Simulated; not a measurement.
# Li2MnN2: ions taken out, part 2 of 2

This session takes Li2MnN2 and sets out to take Li out step by step and find the energy, voltage and change of the cell.

DFT PBE+D3(BJ), scalar-relativistic, plane waves, PAW. Earlier steps stand in the parts before.

## Step 5: The log goes on: 2 of 2 Li taken out, relaxed

The log, continued:

```text
SCF iter   9: F=—  HF=-4664.911175 eV  |F-HF|=—  |Δ(HF+E_count)|=   1.21e-7  Δρ=3.78e-5 (↑2.97e-5 ↓3.78e-5)  dr2=1.31e-6  dr2_m=3.14e-8  M=1.195 μB ∫|m|=2.311 μB  β_m=0.89  ethr=1.83e-9  ⟨swp⟩=2.7  Hψ=1617  notcnv=0  defer=46
SCF iter  10: F=—  HF=-4664.911175 eV  |F-HF|=—  |Δ(HF+E_count)|=   4.32e-8  Δρ=6.58e-6 (↑6.58e-6 ↓5.76e-6)  dr2=2.47e-8  dr2_m=7.62e-9  M=1.195 μB ∫|m|=2.311 μB  β_m=0.79  ethr=1.83e-9  ⟨swp⟩=2.4  Hψ=1483  notcnv=0  defer=46
SCF iter  11: F=-4664.911175 eV  HF=-4664.911175 eV  |F-HF|=1.48e-8  |Δ(HF+E_count)|=   3.32e-9  Δρ=3.79e-6 (↑3.18e-6 ↓3.79e-6)  dr2=1.61e-8  dr2_m=1.43e-10  M=1.195 μB ∫|m|=2.311 μB  ethr=9.88e-11  ⟨swp⟩=5.5  Hψ=3428  notcnv=0
SCF 3 converged in 11 iterations: F = -4664.911175 eV  dr2 = 1.61e-8
relax step   3: F+E_penalty+E_count = -4664.91117455 eV  Δ(F+E_penalty+E_count) = -1.974e-1 eV  max|allowed force component| = 4.770e-1 eV/Å  Δτ_max = 0.0131 Å  P = +1.632 GPa  Ω = 31.755 Å³  energy of the carried Pulay correction = +2.761e-2 eV  (11 SCF iters, dr2 threshold 3.00e-7 eV, accepted)
[... 17 lines left out ...]
relax step   4: F+E_penalty+E_count = -4664.96080268 eV  Δ(F+E_penalty+E_count) = -4.963e-2 eV  max|allowed force component| = 4.310e-1 eV/Å  Δτ_max = 0.0722 Å  P = +1.555 GPa  Ω = 29.916 Å³  energy of the carried Pulay correction = +3.450e-2 eV  (11 SCF iters, dr2 threshold 3.00e-7 eV, accepted)
[... 15 lines left out ...]
relax step   5: F+E_penalty+E_count = -4664.99640367 eV  Δ(F+E_penalty+E_count) = -3.560e-2 eV  max|allowed force component| = 2.119e-1 eV/Å  Δτ_max = 0.0871 Å  P = +1.126 GPa  Ω = 28.168 Å³  energy of the carried Pulay correction = +4.139e-2 eV  (10 SCF iters, dr2 threshold 3.00e-7 eV, accepted)
[... 12 lines left out ...]
relax step   6: F+E_penalty+E_count = -4665.00035294 eV  Δ(F+E_penalty+E_count) = -3.949e-3 eV  max|allowed force component| = 1.190e-1 eV/Å  Δτ_max = 0.0087 Å  P = +0.821 GPa  Ω = 28.073 Å³  energy of the carried Pulay correction = +4.177e-2 eV  (7 SCF iters, dr2 threshold 3.00e-7 eV, accepted)
[... 13 lines left out ...]
relax step   7: F+E_penalty+E_count = -4665.00211505 eV  Δ(F+E_penalty+E_count) = -1.762e-3 eV  max|allowed force component| = 3.799e-3 eV/Å  Δτ_max = 0.0161 Å  P = +0.108 GPa  Ω = 27.892 Å³  energy of the carried Pulay correction = +4.251e-2 eV  (9 SCF iters, dr2 threshold 3.00e-7 eV, accepted)
[... 17 lines left out ...]
relax step   8: F+E_penalty+E_count = -4664.99174758 eV  Δ(F+E_penalty+E_count) = +1.037e-2 eV  max|allowed force component| = 2.585e-3 eV/Å  Δτ_max = 0.0000 Å  P = -0.542 GPa  Ω = 27.892 Å³  stress off target by 5.75e-1 GPa  SCF on the basis re-selected at this cell (its energy is not comparable with the rows above)  (12 SCF iters)
[... 14 lines left out ...]
relax step   9: F+E_penalty+E_count = -4664.99358218 eV  Δ(F+E_penalty+E_count) = -1.835e-3 eV  max|allowed force component| = 4.728e-3 eV/Å  Δτ_max = 0.0127 Å  P = -0.019 GPa  Ω = 27.588 Å³  energy of the carried Pulay correction = +1.236e-3 eV  (9 SCF iters, dr2 threshold 3.00e-7 eV, accepted)
iter 1 solved again at ethr=1.77e-8 eV; its pass at ethr=3.10e-3 eV (dr2=4.43e-6 eV) is discarded
SCF iter   1: F=—  HF=-4664.992069 eV  |F-HF|=—  |Δ(HF+E_count)|=         —  Δρ=5.57e-5 (↑5.57e-5 ↓5.56e-5)  dr2=1.63e-6  dr2_m=1.67e-8  M=1.369 μB ∫|m|=2.116 μB  β_m=0.65  ethr=1.77e-8  ⟨swp⟩=3.7  Hψ=6518  notcnv=0
preconditioner: auto → none  [metal: Δε(μ)=0.012 eV  Ē_g=11.781 eV  σ=0.100 eV  W_gap=0.07  n_scr=2 (ndim 8)  ℏωp=29.1 eV  f_vac=0.005  D(μ)=2.41/eV (n_scr^D=22)]
SCF iter   2: F=—  HF=-4664.992073 eV  |F-HF|=—  |Δ(HF+E_count)|=   3.84e-6  Δρ=7.90e-5 (↑7.90e-5 ↓2.73e-5)  dr2=1.99e-6  dr2_m=3.52e-7  M=1.368 μB ∫|m|=2.116 μB  β_m=0.32  ethr=6.52e-9  ⟨swp⟩=2.0  Hψ=1451  notcnv=0
SCF iter   3: F=—  HF=-4664.992072 eV  |F-HF|=—  |Δ(HF+E_count)|=   1.66e-8  Δρ=2.07e-5 (↑1.97e-5 ↓2.07e-5)  dr2=4.70e-8  dr2_m=2.52e-8  M=1.368 μB ∫|m|=2.116 μB  β_m=0.55  ethr=6.52e-9  ⟨swp⟩=2.6  Hψ=1383  notcnv=0
SCF iter   4: F=—  HF=-4664.992074 eV  |F-HF|=—  |Δ(HF+E_count)|=   1.41e-6  Δρ=1.08e-5 (↑1.08e-5 ↓7.49e-6)  dr2=5.32e-8  dr2_m=7.42e-9  M=1.368 μB ∫|m|=2.116 μB  β_m=0.63  ethr=1.88e-10  ⟨swp⟩=2.0  Hψ=1328  notcnv=0
SCF iter   5: F=—  HF=-4664.992074 eV  |F-HF|=—  |Δ(HF+E_count)|=   1.78e-7  Δρ=6.70e-6 (↑2.36e-6 ↓6.70e-6)  dr2=1.04e-8  dr2_m=4.18e-9  M=1.368 μB ∫|m|=2.116 μB  β_m=0.81  ethr=1.88e-10  ⟨swp⟩=2.6  Hψ=1511  notcnv=0
SCF iter   6: F=—  HF=-4664.992074 eV  |F-HF|=—  |Δ(HF+E_count)|=   3.51e-8  Δρ=5.64e-6 (↑5.45e-6 ↓5.64e-6)  dr2=1.46e-9  dr2_m=7.21e-9  M=1.368 μB ∫|m|=2.116 μB  β_m=0.91  ethr=4.17e-11  ⟨swp⟩=2.0  Hψ=1488  notcnv=0
SCF iter   7: F=—  HF=-4664.992074 eV  |F-HF|=—  |Δ(HF+E_count)|=   1.46e-8  Δρ=2.45e-6 (↑2.45e-6 ↓2.15e-6)  dr2=3.71e-9  dr2_m=7.45e-10  M=1.368 μB ∫|m|=2.116 μB  β_m=0.73  ethr=5.85e-12  ⟨swp⟩=3.0  Hψ=1726  notcnv=0
SCF iter   8: F=—  HF=-4664.992074 eV  |F-HF|=—  |Δ(HF+E_count)|=   1.12e-9  Δρ=1.86e-6 (↑1.86e-6 ↓9.11e-7)  dr2=2.82e-10  dr2_m=4.74e-10  M=1.368 μB ∫|m|=2.116 μB  β_m=0.86  ethr=5.85e-12  ⟨swp⟩=2.1  Hψ=1296  notcnv=0
SCF iter   9: F=—  HF=-4664.992074 eV  |F-HF|=—  |Δ(HF+E_count)|=  4.55e-11  Δρ=4.69e-7 (↑3.27e-7 ↓4.69e-7)  dr2=1.67e-10  dr2_m=4.01e-12  M=1.368 μB ∫|m|=2.116 μB  β_m=0.93  ethr=1.13e-12  ⟨swp⟩=2.4  Hψ=1342  notcnv=0
SCF iter  10: F=—  HF=-4664.992074 eV  |F-HF|=—  |Δ(HF+E_count)|=  2.16e-10  Δρ=1.78e-7 (↑1.12e-7 ↓1.78e-7)  dr2=2.04e-11  dr2_m=1.29e-12  M=1.368 μB ∫|m|=2.116 μB  β_m=0.97  ethr=1.00e-12  ⟨swp⟩=2.8  Hψ=1496  notcnv=0
SCF iter  11: F=-4664.992074 eV  HF=-4664.992074 eV  |F-HF|=7.37e-11  |Δ(HF+E_count)|=  3.46e-11  Δρ=2.83e-7 (↑2.45e-7 ↓2.83e-7)  dr2=8.12e-11  dr2_m=2.16e-13  M=1.368 μB ∫|m|=2.116 μB  ethr=1.00e-12  ⟨swp⟩=2.1  Hψ=2511  notcnv=0
SCF 10 converged in 11 iterations: F = -4664.992074 eV  dr2 = 8.12e-11
relax step  10: F+E_penalty+E_count = -4664.99207412 eV  Δ(F+E_penalty+E_count) = +1.508e-3 eV  max|allowed force component| = 4.600e-3 eV/Å  Δτ_max = 0.0000 Å  P = -0.069 GPa  Ω = 27.588 Å³  stress off target by 9.99e-2 GPa  SCF on the basis re-selected at this cell (its energy is not comparable with the rows above)  (11 SCF iters)
basis re-selected at this cell: Δ(F+E_penalty+E_count) = +1.508e-3 eV, ΔP = -0.050 GPa vs the last step (what re-selecting the basis moved, of the pressure what is left beyond the Pulay correction that the steps carried, after the strain that the cell walked since its last selection, with what the two solves' SCF thresholds leave and, on support functions, any second-order correction that the steps lacked; it is no measure of the basis error at this ecutwfc). This SCF's stress stands 9.99e-2 GPa from its target on what of the cell is left free (relax.cell.stress_tol is 2.40e-1 GPa) and its largest allowed force component is 4.60e-3 eV/Å (relax.f_tol is 3.25e-2 eV/Å): within both
SCF converged after 11 iterations
Magnetization: 1.3682 μB (13.1841 up, 11.8159 down)
Absolute magnetization: 2.1164 μB (∫|ρ↑−ρ↓|, with the PAW one-centre terms)
Spin contamination: 0.2060 ħ² per cell (⟨S²⟩ above its minimum at these occupations)
Per-site moments (μB) at R_I (Å): [(1.529956158729765, 0.7847365295622454), (-0.16170656407757786, 0.7847365295622454), (-0.16170656407757777, 0.7847365295622455)]
Free energy (F): -4664.992074 eV
Harris-Foulkes:  -4664.992074 eV  (|F-HF|=7.37e-11)
Internal energy: -4664.980032 eV  (E = F + TS)
E sigma→0 (E₀):  -4664.986053 eV
Entropy (-TS):   -0.012042 eV (-4.014 meV/atom)
Fermi energy:    11.244838 eV
--- Per-component energies (eV) ---
  E_band       = -268.528357
  E_kinetic    = 558.202612
  E_local      = -2720.702232  (includes V_loc(G=0)·N_el)
  E_nonlocal   = 326.681514
  E_hartree    = 1094.034614
  E_xc         = -233.150932
  E_vxc        = -297.379040  (∫ρ·V_xc dr)
  E_paw        = -1546.287945  (= ΣΔE_a)
  E_vpaw       = -323.400139  (= ΣTr[D̂ρ^β])
  E_aug_tail   = 0.000169  (compensation charges beyond the density's cutoff)
  E_ewald      = -2143.167341
  E_disp       = -0.590490  (pairwise vdW)
  E_smearing   = -0.012042  (= −TS)
  E_closure    = -0.000000  (closes the sum)
  Σ components = -4664.992074   (vs F -4664.992074, Δ=0.00e0)
--- Forces (eV/Å), atoms counted from 1 ---
  atom   1  Mn    -0.00000000     0.00000000     0.00000000
  atom   2  N      0.00000000     0.00000000    -0.00459991
  atom   3  N     -0.00000000    -0.00000000     0.00459991
  max |Σ_I F_I| component: 3.70e-17 eV/Å
--- Stress (GPa, compression-positive) ---
       -0.099901       0.000000       0.000000
        0.000000      -0.099901      -0.000000
        0.000000      -0.000000      -0.007664
  P = ⅓ Tr σ = -0.0692 GPa (-0.692 kbar)
--- Band table (eV; the first three rows and the last of 48) ---
  k-point 0 ↑: bands = ["-69.7603", "-38.4161", "-38.4151", "-38.4151", "-5.3419", "-1.3487", "4.5744", "6.2776", "6.2776", "9.4538", "9.4538", "11.3245", "12.1509", "12.1509", "12.7946", "15.5501", "15.5501", "22.5432", "22.8479"]
  k-point 1 ↑: bands = ["-69.7603", "-38.4166", "-38.4151", "-38.4151", "-5.0567", "-2.0462", "5.5267", "6.3061", "6.3061", "9.4407", "9.4407", "10.5384", "11.9972", "11.9972", "12.8262", "15.7344", "15.7344", "22.9945", "23.5351"]
  k-point 2 ↑: bands = ["-69.7603", "-38.4170", "-38.4151", "-38.4151", "-4.6322", "-2.8073", "6.3354", "6.3354", "6.7149", "9.4278", "9.4278", "9.4696", "11.8534", "11.8534", "12.8428", "15.9084", "15.9084", "23.5092", "24.5068"]
  k-point 23 ↓: bands = ["-67.7624", "-36.6938", "-36.6938", "-36.4079", "-2.3123", "-2.3123", "5.7999", "5.7999", "7.6438", "8.5011", "9.2756", "9.2756", "12.0513", "12.8116", "12.8116", "16.0032", "16.0032", "25.4437", "27.0619"]
--- Relaxed structure (8 steps of the walk, 8 accepted, 2 SCFs on fresh bases) ---
  F+E_penalty+E_count = -4664.99207412 eV   max|allowed force component| = 4.600e-3 eV/Å   (the final SCF, on the basis selected at the relaxed cell)
  cell:  # Å, volume = 27.5880 Å³
    - [2.766931057234305, -2.6715661400674303e-11, -3.0259020158178095e-17]
    - [-1.383465528594016, 2.3962325860984004, 1.5129510078836036e-17]
    - [-5.257046059494084e-17, 4.136717828148192e-33, 4.160959236260027]
  atoms:
    - { symbol: Mn, position: [2.086505039958309e-34, 4.958811920259648e-35, 7.235932017228932e-19] }
    - { symbol: N, position: [0.6666666666666667, 0.33333333333333337, 0.7517357973828246] }
    - { symbol: N, position: [0.33333333333333337, 0.6666666666666667, 0.24826420261717547] }
--- Löwdin populations: 3 sites ---
  site symbol       q [e]    m [muB]
     0     Mn     14.0140     1.7507
     1      N      5.4464    -0.1931
     2      N      5.4464    -0.1931
  spilling = 0.003724 (of n_electrons = 25.000000)
```

Wall time 11 s (2 threads of Intel Xeon Platinum 8488C (Sapphire Rapids), shared host); peak memory 0.39 GiB.

The steps of the relaxation:

```tsv
step	energy from step 1 (eV/cell)	largest force component (eV/Å)	pressure (GPa)	volume (Å³)
1	0.0000	1.9752	-21.12	40.21
2	-0.4397	1.0209	-13.88	36.19
3	-0.6371	0.4770	1.63	31.75
4	-0.6868	0.4310	1.55	29.92
5	-0.7224	0.2119	1.13	28.17
6	-0.7263	0.1190	0.82	28.07
7	-0.7281	0.0038	0.11	27.89
8	-0.7177	0.0026	-0.54	27.89
9	-0.7195	0.0047	-0.02	27.59
10	-0.7180	0.0046	-0.07	27.59
```

Step 1 is the start. Steps 8, 10 repeat the geometry before on a plane-wave basis chosen anew for that cell, so the energy can jump there without any move; the table keeps such jumps.

| input's cell | before | after | change |
| --- | --- | --- | --- |
| a (Å) | 2.990 | 2.767 | -7.5 % |
| b (Å) | 2.990 | 2.767 | -7.5 % |
| c (Å) | 5.194 | 4.161 | -19.9 % |
| volume (Å³/atom) | 13.40 | 9.20 | -31.4 % |

The largest move, 0.17 Å, apart from the change of the cell, is shared by several atoms, N3 among them.

## Step 6: Relaxing cell and atoms

Input file input.yaml:

```yaml
crystal:
  lattice:
    - [2.7669310572, 0.0, 0.0]
    - [-1.3834655286, 2.3962325861, 0.0]
    - [0.0, 0.0, 4.1609592363]
  atoms:
    - { symbol: Mn, position: [0.0, 0.0, 0.0], spin: 1.68 }
    - { symbol: "N", position: [0.6666666667, 0.3333333333, 0.7517357974], spin: -0.18 }
    - { symbol: "N", position: [0.3333333333, 0.6666666667, 0.2482642026], spin: -0.18 }
basis:
  ecutwfc: 420
kpoints:
  mp_grid: { grid: [12, 12, 8] }
hamiltonian:
  xc: pbe
  dispersion: d3bj
scf:
  occupations: { method: gaussian, width: 0.1 }
output:
  forces: true
  stress: true
  eigenvalues: true
  populations: true
magnetization:
  spin_polarized: true
relax:
  adjacent_minimum: "off"
  f_tol: 0.025
  max_steps: 70
  cell: { stress_tol: 0.12 }
```

Command:

```console
$ dft run input.yaml --threads 2 --pin off --max-ram 5120MiB --backend cpu --events-out ev --progress --plain --runs-dir out
```

What it wrote, cut to the lines that bear on the results:

```text
Warning: RAYON_NUM_THREADS=2 ignored (pool sized by the plan → 2); use --threads N
[...]
[... 4 set-up lines as earlier in the session ...]
[...]
Crystal: 3 atoms, lattice volume = 27.588 Å³
Basis set: ecut = 420 eV, 565 PW (Γ), exchange–correlation on 40×40×60 points (8 copies of the dense FFT grid, shifted against one another)
Bands: 18, of which v1, the nominal top of the filled ones, is band 13 counted from 1 (12 counted from 0)
[... 1 set-up line as earlier in the session ...]
Space group: P-3m1 (ITA 164), of the structure as read, at distance tolerance 3.0e-5 Å
Magnetic group: BNS 164.85 (UNI 1315), of the structure as read, at distance tolerance 3.0e-5 Å
k-points: 131 of 1152
[...]
Starting moments: Σ|m| = 2.04 μB on 3 of 3 sites
[...]
SCF iter   1: F=—  HF=-4660.382703 eV  |F-HF|=—  |Δ(HF+E_count)|=         —  Δρ=5.17e-2 (↑5.17e-2 ↓3.55e-2)  dr2=2.97e0  dr2_m=1.36e-1  M=1.453 μB ∫|m|=1.907 μB  β_m=0.30  ethr=3.10e-3  ⟨swp⟩=5.4  Hψ=19943  notcnv=0
[...]
relax step   1: F+E_penalty+E_count = -4665.01487324 eV  Δ(F+E_penalty+E_count) = +0.000e0 eV  max|allowed force component| = 6.071e-2 eV/Å  Δτ_max = 0.0000 Å  P = +0.069 GPa  Ω = 27.588 Å³  (13 SCF iters, dr2 threshold 1.00e-7 eV, accepted)
[...]
relax step   2: F+E_penalty+E_count = -4665.01511886 eV  Δ(F+E_penalty+E_count) = -2.456e-4 eV  max|allowed force component| = 3.883e-2 eV/Å  Δτ_max = 0.0031 Å  P = +0.077 GPa  Ω = 27.650 Å³  energy of the carried Pulay correction = -2.655e-4 eV  (7 SCF iters, dr2 threshold 3.00e-7 eV, accepted)
[...]
SCF iter   5: F=—  HF=-4665.014946 eV  |F-HF|=—  |Δ(HF+E_count)|=   1.05e-5  Δρ=9.65e-5 (↑7.52e-5 ↓9.65e-5)  dr2=1.16e-6  dr2_m=1.31e-6  M=1.349 μB ∫|m|=2.243 μB  β_m=0.78  ethr=3.32e-8  ⟨swp⟩=2.2  Hψ=6829  notcnv=0
```

## Step 7: The output, continued: 2 of 2 Li taken out, relaxed

Output, continued, cut to the lines that bear on the results:

```text
SCF iter   6: F=—  HF=-4665.014949 eV  |F-HF|=—  |Δ(HF+E_count)|=   3.06e-6  Δρ=1.31e-5 (↑1.31e-5 ↓1.30e-5)  dr2=2.79e-8  dr2_m=2.87e-8  M=1.348 μB ∫|m|=2.245 μB  β_m=0.88  ethr=4.64e-9  ⟨swp⟩=2.5  Hψ=8187  notcnv=0
[...]
relax step   3: F+E_penalty+E_count = -4665.01494899 eV  Δ(F+E_penalty+E_count) = +1.699e-4 eV  max|allowed force component| = 2.249e-4 eV/Å  Δτ_max = 0.0064 Å  P = -0.017 GPa  Ω = 27.788 Å³  energy of the carried Pulay correction = -8.527e-4 eV  (7 SCF iters, dr2 threshold 3.00e-7 eV, accepted)
[...]
relax step   4: F+E_penalty+E_count = -4665.01593242 eV  Δ(F+E_penalty+E_count) = -9.834e-4 eV  max|allowed force component| = 1.815e-4 eV/Å  Δτ_max = 0.0000 Å  P = +0.037 GPa  Ω = 27.788 Å³  stress off target by 5.83e-2 GPa  SCF on the basis re-selected at this cell (its energy is not [...]
SCF converged after 10 iterations
[...]
--- Relaxed structure (3 steps of the walk, 3 accepted, 1 SCFs on fresh bases) ---
  F+E_penalty+E_count = -4665.01593242 eV   max|allowed force component| = 1.815e-4 eV/Å   (the final SCF, on the basis selected at the relaxed cell)
  cell:  # Å, volume = 27.7882 Å³
    - [2.7786295065990005, 1.293302131932699e-32, 6.1862442562411405e-19]
    - [-1.3893147532995003, 2.406363740419755, -3.0931221281205664e-19]
    - [9.30298212844657e-19, 1.4144656930253546e-33, 4.1559359759240415]
  atoms:
    - { symbol: Mn, position: [-3.0337456600683044e-35, 8.930360820829235e-36, -1.3896823444324778e-19] }
    - { symbol: N, position: [0.6666666666666666, 0.3333333333333333, 0.7540187583194596] }
    - { symbol: N, position: [0.3333333333333333, 0.6666666666666666, 0.2459812416805405] }
--- Löwdin populations: 3 sites ---
  site symbol       q [e]    m [muB]
     0     Mn     14.0049     1.8111
     1      N      5.4515    -0.2334
     2      N      5.4515    -0.2334
  spilling = 0.003688 (of n_electrons = 25.000000)
```

Run time: 14 s. Hardware: 2 threads of Intel Xeon Platinum 8488C (Sapphire Rapids), shared host; peak memory 0.47 GiB.

The steps of the relaxation:

```tsv
step	energy from step 1 (eV/cell)	largest force component (eV/Å)	pressure (GPa)	volume (Å³)
1	0.0000	0.0607	0.07	27.59
2	-0.0002	0.0388	0.08	27.65
3	-0.0001	0.0002	-0.02	27.79
4	-0.0011	0.0002	0.04	27.79
```

Step 1 is the start. Step 4 repeats the geometry before on a plane-wave basis chosen anew for that cell, so the energy can jump there without any move; the table keeps such jumps.

| input's cell | before | after | change |
| --- | --- | --- | --- |
| a (Å) | 2.767 | 2.779 | +0.4 % |
| b (Å) | 2.767 | 2.779 | +0.4 % |
| c (Å) | 4.161 | 4.156 | -0.1 % |
| volume (Å³/atom) | 9.20 | 9.26 | +0.7 % |

The largest move, 0.01 Å, apart from the change of the cell, is shared by several atoms, N2 among them.

By site:

```tsv
atom	moment in the atom's sphere (μB)	Löwdin electrons
Mn1	1.58	14.01
N2	-0.19	5.45
N3	-0.19	5.45
```

## Step 8: The cases side by side

Reference energies from separate runs at this level: Li metal -204.869 eV an atom. All energies are at zero smearing, without zero-point or thermal terms.

```tsv
case	formula	energy (eV/cell)	energy to take one out or exchange it (eV)	mean voltage (V)	ΔV (%)	Δ of the computed cell's vectors (%)	space group	gap (eV)	moment (μB/host cell)
all Li taken out	MnN2	-4665.0114	2.53	2.53	-30.9	-7.1 -7.1 -20.0	P-3m1	0	1.3
```

## Step 9: Results

The summary covers parts 1 to 2.

| quantity | value |
| --- | --- |
| all Li taken out | 2.53 eV (2.53 V), volume -30.9 %, gap 0 eV |

**Reading.** Emptying the host costs 2.53 eV per Li, a mean voltage of 2.53 V, and changes the volume by -30.9 %. The host's gap of 0.35 eV closes in at least one case: the change in the count of electrons leaves a band partly filled.
